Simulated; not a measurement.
# C3H7FSi: a spread of methods and bases, part 2 of 2

Gaussian basis; the settings change from run to run. The steps go on from the part before.

## (9) revPBE/def2-TZVPD

This run has a point charge of 0.50 e beside it, D3(BJ) with three-body dispersion, the search for lower states set to off.

The input, in.yaml:

```yaml
crystal:
  periodic: [false, false, false]
  atoms:
    - {symbol: C, position_ang: [-0.983784, 0.316342, 0.844848]}
    - {symbol: C, position_ang: [-0.223203, -0.521316, -0.175364]}
    - {symbol: C, position_ang: [1.295244, -0.347732, -0.038289]}
    - {symbol: Si, position_ang: [-0.606921, -0.119868, -1.993941]}
    - {symbol: F, position_ang: [-0.479818, 1.495963, -1.928313]}
    - {symbol: H, position_ang: [-2.064771, 0.163538, 0.779071]}
    - {symbol: H, position_ang: [-0.791134, 1.381741, 0.696337]}
    - {symbol: H, position_ang: [-0.681091, 0.064034, 1.866792]}
    - {symbol: H, position_ang: [-0.462782, -1.583874, -0.032896]}
    - {symbol: H, position_ang: [1.638697, -0.692922, 0.941997]}
    - {symbol: H, position_ang: [1.857384, -0.914923, -0.789727]}
    - {symbol: H, position_ang: [1.579182, 0.703815, -0.136518]}
basis:
  gaussian: {orbitals: def2-TZVPD, point_charges: [{charge: 0.50, position_ang: [6.517, -0.499, -0.868]}]}
hamiltonian: {xc: {name: revPBE}, dispersion: d3bjatm}
scf: {lower_state_search: off}
output: {forces: true}
```

Run with:

```bash
> dft run in.yaml --threads 4 --pin off --events-out ev --progress --plain --max-ram 10444MiB
```

The program printed, shortened:

```text
Functional definition: revPBE
  name "revPBE"
  cite "Zhang & Yang, Phys. Rev. Lett. 80, 890 (1998) doi:10.1103/PhysRevLett.80.890"
  cite "Perdew, Burke & Ernzerhof, Phys. Rev. Lett. 77, 3865 (1996) doi:10.1103/PhysRevLett.77.3865"
[...]
1351 factors; their error is unknown
[...]
mean field -13819.22931780 eV, -507.8473104190 hartree, gradient 8.3e-6 eV, S^2 0.000000; 0 other end points of the search recorded, 0 dependent functions left out
[...]
reference -13819.22938544 eV, -507.8473129047 hartree; 24, 24 occupied and 233, 233 virtual orbitals, 1351 factors
Total energy: -13819.92235085 eV, -507.8727789138 hartree
Atom 0 at    -0.983784     0.316342     0.844848 Å, force    -0.071558     0.076311     0.096434 eV/Å
Atom 1 at    -0.223203    -0.521316    -0.175364 Å, force    -0.052674    -0.127838     0.033641 eV/Å
[...]
Atom 4 at    -0.479818     1.495963    -1.928313 Å, force     0.064614     0.796801    -0.036852 eV/Å
Atom 5 at    -2.064771     0.163538     0.779071 Å, force    -0.232991    -0.035963    -0.021177 eV/Å
Atom 6 at    -0.791134     1.381741     0.696337 Å, force     0.033951     0.236533    -0.018076 eV/Å
Atom 7 at    -0.681091     0.064034     1.866792 Å, force     0.062337    -0.060101     0.243240 eV/Å
Atom 8 at    -0.462782    -1.583874    -0.032896 Å, force    -0.043567    -0.236898     0.033607 eV/Å
Atom 9 at     1.638697    -0.692922     0.941997 Å, force     0.074927    -0.087972     0.258969 eV/Å
Atom 10 at     1.857384    -0.914923    -0.789727 Å, force     0.127544    -0.158613    -0.209944 eV/Å
Atom 11 at     1.579182     0.703815    -0.136518 Å, force     0.056451     0.255170    -0.015433 eV/Å
Dipole moment:    -0.062923    -0.195050     0.286811 e Å
Checks for a lower state left out: stability, starts, cluster_reference, orbital_swaps, neighbouring_geometries, increment
```

Run time: 2.6 s. Hardware: 4 threads of Arm Neoverse V2, shared host; peak memory 0.32 GiB.

Largest force 0.800 eV/Å, dipole 1.69 D.

## (10) revPBE0/6-31++G**

Options: unrestricted orbitals, relativity set to scalar, high accuracy.

Edit in.yaml of step 9 so:

```diff
@@ -16,5 +16,6 @@
 basis:
-  gaussian: {orbitals: def2-TZVPD, point_charges: [{charge: 0.50, position_ang: [6.517, -0.499, -0.868]}]}
-hamiltonian: {xc: {name: revPBE}, dispersion: d3bjatm}
-scf: {lower_state_search: off}
+  gaussian: {orbitals: "6-31++G**"}
+magnetization: {spin_polarized: true, initial_magnetization: 0}
+hamiltonian: {xc: {name: revPBE0}, pseudopotentials: {relativity: scalar}}
+accuracy: high
 output: {forces: true}
```

Launched as before.

The program printed, shortened:

```text
Functional definition: revPBE0
  name "revPBE0"
  cite "Zhang & Yang, Phys. Rev. Lett. 80, 890 (1998) doi:10.1103/PhysRevLett.80.890"
  cite "Adamo & Barone, J. Chem. Phys. 110, 6158 (1999) doi:10.1063/1.478522"
  cite "Perdew, Burke & Ernzerhof, Phys. Rev. Lett. 77, 3865 (1996) doi:10.1103/PhysRevLett.77.3865"
[...]
3103 factors; integrals over basis functions are off by at most 3.9e-9 eV
[...]
mean field -13834.13651183 eV, -508.3951396953 hartree, gradient 6.8e-8 eV, S^2 0.000000; 1 other end points of the search recorded, 0 dependent functions left out
[...]
reference -13834.13651790 eV, -508.3951399182 hartree; 24, 24 occupied and 117, 117 virtual orbitals, 3103 factors
Total energy: -13834.13651790 eV, -508.3951399182 hartree
Relativity: scalar
Atom 0 at    -0.983784     0.316342     0.844848 Å, force    -0.095299     0.102548     0.121838 eV/Å
[...]
Atom 2 at     1.295244    -0.347732    -0.038289 Å, force     0.170871     0.008137     0.014172 eV/Å
Atom 3 at    -0.606921    -0.119868    -1.993941 Å, force    -0.168411    -0.855904    -0.336068 eV/Å
Atom 4 at    -0.479818     1.495963    -1.928313 Å, force     0.061360     0.937697    -0.008975 eV/Å
Atom 5 at    -2.064771     0.163538     0.779071 Å, force    -0.096764    -0.011463     0.009967 eV/Å
Atom 6 at    -0.791134     1.381741     0.696337 Å, force     0.003827     0.083124     0.016236 eV/Å
Atom 7 at    -0.681091     0.064034     1.866792 Å, force     0.013258    -0.020987     0.091549 eV/Å
Atom 8 at    -0.462782    -1.583874    -0.032896 Å, force    -0.015485    -0.093328     0.027818 eV/Å
Atom 9 at     1.638697    -0.692922     0.941997 Å, force     0.046038    -0.029589     0.081239 eV/Å
Atom 10 at     1.857384    -0.914923    -0.789727 Å, force     0.068334    -0.052736    -0.038540 eV/Å
Atom 11 at     1.579182     0.703815    -0.136518 Å, force     0.047949     0.073218     0.009461 eV/Å
Dipole moment:     0.047857    -0.242377     0.288526 e Å
```

It took 13 s on 4 threads of Arm Neoverse V2, shared host; peak memory 0.92 GiB.

Largest force 0.940 eV/Å, dipole 1.82 D, ⟨S²⟩ 0.000.

## (11) The runs in one table

| level | charge | multiplicity | geometry | functions | energy (eV) | time |
| --- | --- | --- | --- | --- | --- | --- |
| BLYP/def2-mTZVPP | 0 | 3 | relaxed | 143 | -13819.056 | 7.5 s |
| BHLYP/def2-SVPD | 0 | 1 | shaken | 163 | -13805.811 | 3.1 s |
| revPBE0/6-31G | 1 | 2 | relaxed | 63 | -13804.852 | 1.6 s |
| CAM-B3LYP/def2-SVP | 0 | 1 | relaxed | 109 | -13810.546 | 3.4 s |
| r2SCANh/pcseg-2 | 0 | 1 | relaxed | 252 | -13818.637 | 25 s |
| BHLYP/ANO-RCC-VTZP | 0 | 3 | relaxed | 252 | -13838.788 | 13 s |
| PBEsol/aug-cc-pVDZ | 1 | 2 | shaken | 182 | -13764.140 | 14 s |
| revPBE/def2-TZVPD | 0 | 1 | relaxed, point charge | 257 | -13819.922 | 2.6 s |
| revPBE0/6-31++G** | 0 | 1 | relaxed | 141 | -13834.137 | 13 s |

## (12) Summary of results

What follows sums up all 2 parts.

| quantity | value |
| --- | --- |
| runs | 9 |
| quickest | revPBE0/6-31G, 1.6 s |
| slowest | r2SCANh/pcseg-2, 25 s |
| spread of total energies, same state and geometry | 23.6 eV |
| dipole, same state and geometry | 1.53 to 1.82 D |

Run time spans a factor of 16, from revPBE0/6-31G to r2SCANh/pcseg-2. The jobs differ in tasks and options as well as level. Total energies at one charge and spin differ by 24 eV between levels, so only differences within one level mean anything. Some of these runs are scalar-relativistic and others not, which shifts the totals of all-electron atoms past neon by eV; core potentials, where a basis has them, take the core out of the total altogether. At the PBE0-D4/def2-TZVP geometry and in the same state, runs without warnings or point charges leave forces up to 0.94 eV/Å (revPBE0/6-31++G**), against 30.0 eV/Å where the atoms were moved. At that geometry and state the dipole changes by 20 % between the lowest and highest value.
